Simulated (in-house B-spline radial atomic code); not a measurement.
# Fm⁸³⁺: excited configurations

How much energy does it take to promote electrons of Fm⁸³⁺ to other shells? Each configuration is solved by itself and compared with the reference.

Method: Dirac-Hartree-Fock, average of configuration, Fermi nucleus, basis-set limit. Code: in-house B-spline radial atomic code version 1.

### 1 What is computed

| Property | Result |
| --- | --- |
| element | fermium (Z = 100) |
| charge | +83 |
| electrons | 17 |
| configuration | [Ne] 3s2 3p5 |
| Hamiltonian | Dirac-Coulomb |
| nucleus | Fermi, rms radius 5.885 fm |

The outer shells:

[Ne] 3s2 3p5
```
[Ne] core
3s [↑↓]
3p [↑↓][↑↓][↑ ]
```

The boxes draw the filling by Hund's rule, which heavy ions in jj coupling don't follow; these runs average over all states of the configuration.

Settings, as recorded:

```ini
Z = 100
electrons = 17.0
configuration = [Ne] 3s2 3p5
hamiltonian = dirac
method = hf
spin_polarised = False
nucleus = fermi
rms_radius = 5.885171946257791
mass_number = 257
atomic_mass = 257.095105419
speed_of_light = 137.035999084
```

This reference run was done before. Its total energy is -25646.477422 hartree, and its levels are (the highest eight at most):

```csv
orbital,occupation,energy (eV),<r> (bohr)
1s1/2,2,-150982.8,0.01200
2s1/2,2,-35471.4,0.04904
2p1/2,2,-34609.7,0.03922
2p3/2,4,-28655.0,0.05025
3s1/2,2,-13990.9,0.1225
3p1/2,1.66667,-13655.7,0.1137
3p3/2,3.33333,-12053.6,0.1305
```

### 2 Run with [Ne] 3s1 3p5 4f1

Changes to the settings of step 1:

```diff
@@ -2,3 +2,3 @@
 electrons = 17.0
-configuration = [Ne] 3s2 3p5
+configuration = [Ne] 3s1 3p5 4f1
 hamiltonian = dirac
```

From the run's result record (rounded, not every field):

```text
status: converged
iterations: 7
energy [hartree]: {"total": -25357.6332747, "kinetic": 34594.3702218, "nuclear": -61746.2550745, "coulomb": 2035.40206715, "exact_exchange": -241.150489147}
breit [hartree]: {"gaunt": 45.46032, "retardation": -4.107817, "frequency_dependence": -1.398694}
qed [hartree]: {"self_energy": 47.6627, "uehling": -13.71952, "wichmann_kroll": 0.7975974}
recoil [hartree]: 0.03559906
total_with_corrections [hartree]: -25282.9030915
orbitals [hartree, bohr; first row names the columns]:
  - ["name", "occ", "eps", "<r>"]
  - ["1s1/2", 2.0, -5554.0595, 0.012]
  - ["2s1/2", 2.0, -1307.0453, 0.049037]
  - ["2p1/2", 2.0, -1276.0641, 0.039185]
  - ["2p3/2", 4.0, -1056.7981, 0.050201]
  - ["3s1/2", 1.0, -516.39563, 0.12217]
  - ["3p1/2", 1.6667, -503.51936, 0.11344]
  - ["3p3/2", 3.3333, -444.29417, 0.13025]
  - ["4f5/2", 0.42857, -226.38863, 0.20487]
  - ["4f7/2", 0.57143, -224.44203, 0.20788]
sum_r [bohr^k]: {"-1": 617.7501, "1": 1.353224, "2": 0.1781609}
energy_minus_base [hartree]: 288.844147
energy_minus_base_with_corrections [hartree]: 287.509877
```

Wall time 0.39 s (1 thread, shared host).

energy_minus_base is the energy less that of the reference run.

### 3 [Ne] 3s1 3p5 4d1

Changes to the settings of step 2:

```diff
@@ -2,3 +2,3 @@
 electrons = 17.0
-configuration = [Ne] 3s1 3p5 4f1
+configuration = [Ne] 3s1 3p5 4d1
 hamiltonian = dirac
```

Results of the run:

```text
status: converged
iterations: 7
energy [hartree]: {"total": -25365.3400185, "kinetic": 34607.9615864, "nuclear": -61765.6766165, "coulomb": 2033.67952335, "exact_exchange": -241.304511744}
breit [hartree]: {"gaunt": 45.61545, "retardation": -4.142951, "frequency_dependence": -1.401191}
qed [hartree]: {"self_energy": 47.66757, "uehling": -13.71861, "wichmann_kroll": 0.797546}
recoil [hartree]: 0.03525829
total_with_corrections [hartree]: -25290.4869413
orbitals [hartree, bohr; first row names the columns]:
  - ["name", "occ", "eps", "<r>"]
  - ["1s1/2", 2.0, -5553.8558, 0.012]
  - ["2s1/2", 2.0, -1307.0654, 0.049046]
  - ["2p1/2", 2.0, -1276.0164, 0.039193]
  - ["2p3/2", 4.0, -1056.8367, 0.050214]
  - ["3s1/2", 1.0, -516.77549, 0.12217]
  - ["3p1/2", 1.6667, -503.87211, 0.11345]
  - ["3p3/2", 3.3333, -444.65908, 0.13025]
  - ["4d3/2", 0.4, -235.87483, 0.23019]
  - ["4d5/2", 0.6, -231.05691, 0.23612]
sum_r [bohr^k]: {"-1": 617.9443, "1": 1.380519, "2": 0.193321}
energy_minus_base [hartree]: 281.137403
energy_minus_base_with_corrections [hartree]: 279.926027
```

Run time: 0.38 s. Hardware: 1 thread, shared host.

### 4 Run with [Ne] 3s2 3p4 4d1

Changes to the settings of step 3:

```diff
@@ -2,3 +2,3 @@
 electrons = 17.0
-configuration = [Ne] 3s1 3p5 4d1
+configuration = [Ne] 3s2 3p4 4d1
 hamiltonian = dirac
```

Results of the run:

```text
status: converged
iterations: 7
energy [hartree]: {"total": -25416.8843677, "kinetic": 34785.7063177, "nuclear": -61994.0820694, "coulomb": 2036.2769151, "exact_exchange": -244.785531072}
breit [hartree]: {"gaunt": 45.47424, "retardation": -4.098269, "frequency_dependence": -1.342494}
qed [hartree]: {"self_energy": 48.37812, "uehling": -13.95355, "wichmann_kroll": 0.8098527}
recoil [hartree]: 0.03599731
total_with_corrections [hartree]: -25341.5804699
orbitals [hartree, bohr; first row names the columns]:
  - ["name", "occ", "eps", "<r>"]
  - ["1s1/2", 2.0, -5553.891, 0.012]
  - ["2s1/2", 2.0, -1307.3515, 0.049008]
  - ["2p1/2", 2.0, -1275.8979, 0.039195]
  - ["2p3/2", 4.0, -1056.7477, 0.050215]
  - ["3s1/2", 2.0, -515.93911, 0.12224]
  - ["3p1/2", 1.3333, -504.22346, 0.11346]
  - ["3p3/2", 2.6667, -445.12039, 0.13021]
  - ["4d3/2", 0.4, -235.84996, 0.23021]
  - ["4d5/2", 0.6, -231.02888, 0.23616]
sum_r [bohr^k]: {"-1": 620.2339, "1": 1.37802, "2": 0.1923532}
energy_minus_base [hartree]: 229.593054
energy_minus_base_with_corrections [hartree]: 228.832498
```

Wall time 0.37 s (1 thread, shared host).

### 5 [He] 2s2 2p5 3s2 3p5 3d1

Changes to the settings of step 4:

```diff
@@ -2,3 +2,3 @@
 electrons = 17.0
-configuration = [Ne] 3s2 3p4 4d1
+configuration = [He] 2s2 2p5 3s2 3p5 3d1
 hamiltonian = dirac
```

Results of the run:

```text
status: converged
iterations: 14
energy [hartree]: {"total": -24946.2620234, "kinetic": 34149.9538843, "nuclear": -60837.5697484, "coulomb": 1970.51036887, "exact_exchange": -229.156528143}
breit [hartree]: {"gaunt": 42.82338, "retardation": -3.847672, "frequency_dependence": -1.19177}
qed [hartree]: {"self_energy": 47.94562, "uehling": -13.92413, "wichmann_kroll": 0.8073849}
recoil [hartree]: 0.03614698
total_with_corrections [hartree]: -24873.6130655
orbitals [hartree, bohr; first row names the columns]:
  - ["name", "occ", "eps", "<r>"]
  - ["1s1/2", 2.0, -5564.0962, 0.011995]
  - ["2s1/2", 2.0, -1310.5129, 0.0489]
  - ["2p1/2", 1.6667, -1214.8391, 0.036495]
  - ["2p3/2", 3.3333, -996.22702, 0.047214]
  - ["3s1/2", 2.0, -516.27636, 0.12202]
  - ["3p1/2", 1.6667, -571.41644, 0.11575]
  - ["3p3/2", 3.3333, -510.17335, 0.13277]
  - ["3d3/2", 0.4, -432.05256, 0.10998]
  - ["3d5/2", 0.6, -419.81487, 0.11489]
sum_r [bohr^k]: {"-1": 608.6685, "1": 1.332454, "2": 0.1591583}
energy_minus_base [hartree]: 700.215398
energy_minus_base_with_corrections [hartree]: 696.799903
```

It took 0.67 s on 1 thread, shared host.

Radial density 4πr²n(r) and radial functions P(r) = rR(r):

```csv
r (bohr),4πr²n,2p3/2,3p3/2,3d5/2
0.000882,31.04,0.0265,0.0055,0.0001
0.00123,45.97,0.0484,0.0101,0.0002
0.00171,65.81,0.0872,0.0182,0.0005
0.00237,90.31,0.1550,0.0322,0.0012
0.00330,118.0,0.2742,0.0567,0.0029
0.00459,143.4,0.4756,0.0976,0.0073
0.00638,158.3,0.8037,0.1629,0.0181
0.00888,156.0,1.3149,0.2606,0.0436
0.0123,139.4,2.0371,0.3878,0.1009
0.0172,127.1,2.9849,0.5234,0.2292
0.0239,140.0,3.9482,0.5768,0.4835
0.0332,160.7,4.5637,0.3833,0.9414
0.0462,138.9,4.3234,-0.2770,1.6487
0.0642,85.39,2.9808,-1.4595,2.4809
0.0893,75.44,1.0451,-2.7251,3.0423
0.124,77.38,-0.3467,-3.1190,2.8125
0.173,33.45,-0.6044,-2.1668,1.7472
0.240,4.236,-0.2705,-0.8222,0.6378
0.334,0.1028,-0.0466,-0.1366,0.1082
0.465,0.0002738,-0.0025,-0.0074,0.0063
```

Clear maxima of the radial density (full grid of the record): 0.0075, 0.033, 0.10 bohr.

### 6 Run with [Ne] 3s1 3p6

Changes to the settings of step 5:

```diff
@@ -2,3 +2,3 @@
 electrons = 17.0
-configuration = [He] 2s2 2p5 3s2 3p5 3d1
+configuration = [Ne] 3s1 3p6
 hamiltonian = dirac
```

Results of the run:

```text
status: converged
iterations: 7
energy [hartree]: {"total": -25594.4841487, "kinetic": 34917.5828216, "nuclear": -62358.440553, "coulomb": 2098.07595457, "exact_exchange": -251.702371905}
breit [hartree]: {"gaunt": 46.41265, "retardation": -4.246774, "frequency_dependence": -1.444788}
qed [hartree]: {"self_energy": 47.79666, "uehling": -13.73413, "wichmann_kroll": 0.7987586}
recoil [hartree]: 0.03533252
total_with_corrections [hartree]: -25518.8664433
orbitals [hartree, bohr; first row names the columns]:
  - ["name", "occ", "eps", "<r>"]
  - ["1s1/2", 2.0, -5548.4873, 0.012002]
  - ["2s1/2", 2.0, -1303.2695, 0.049073]
  - ["2p1/2", 2.0, -1272.0076, 0.03919]
  - ["2p3/2", 4.0, -1053.1482, 0.050207]
  - ["3s1/2", 1.0, -514.9947, 0.12239]
  - ["3p1/2", 2.0, -501.49168, 0.11373]
  - ["3p3/2", 4.0, -442.50271, 0.13061]
sum_r [bohr^k]: {"-1": 623.8721, "1": 1.273654, "2": 0.1493373}
energy_minus_base [hartree]: 51.993273
energy_minus_base_with_corrections [hartree]: 51.5465247
```

Wall time 0.2 s (1 thread, shared host).

### 7 Energies above the reference

| net move | configuration | energy above the reference (eV) | with Breit, QED, recoil (eV) | largest <r> (bohr) |
| --- | --- | --- | --- | --- |
| 3s → 3p | [Ne] 3s1 3p6 | 1414.81 | 1402.65 | 0.131 |
| 3p → 4d | [Ne] 3s2 3p4 4d1 | 6247.55 | 6226.85 | 0.236 |
| 3s → 4d | [Ne] 3s1 3p5 4d1 | 7650.14 | 7617.18 | 0.236 |
| 3s → 4f | [Ne] 3s1 3p5 4f1 | 7859.85 | 7823.54 | 0.208 |
| 2p → 3d | [He] 2s2 2p5 3s2 3p5 3d1 | 19053.8 | 18960.9 | 0.133 |

Quantum defects of the promoted electron, δ = n − ζ/√(−2ε) with ζ = 84 and ε its orbital energy in hartree:

| promotion | δ |
| --- | --- |
| 3p → 4d | 0.108 |
| 3s → 4d | 0.109 |
| 3s → 4f | 0.043 |

At the bottom stands 3s → 3p (1414.81 eV), at the top 2p → 3d (19053.8 eV). 1 of them lies more than 2 % above the ionisation threshold that Koopmans' theorem gives (12053.6 eV), where such states can decay by emitting an electron. Of those tabulated, the defect is largest for 4d (0.11) and least for 4f (0.04); at this charge much of the defect is relativistic. Two partly filled shells share a symmetry and can mix in the average, which may lower the energy, for: 2p → 3d. These are averages over configurations, without correlation, not spectroscopic levels.
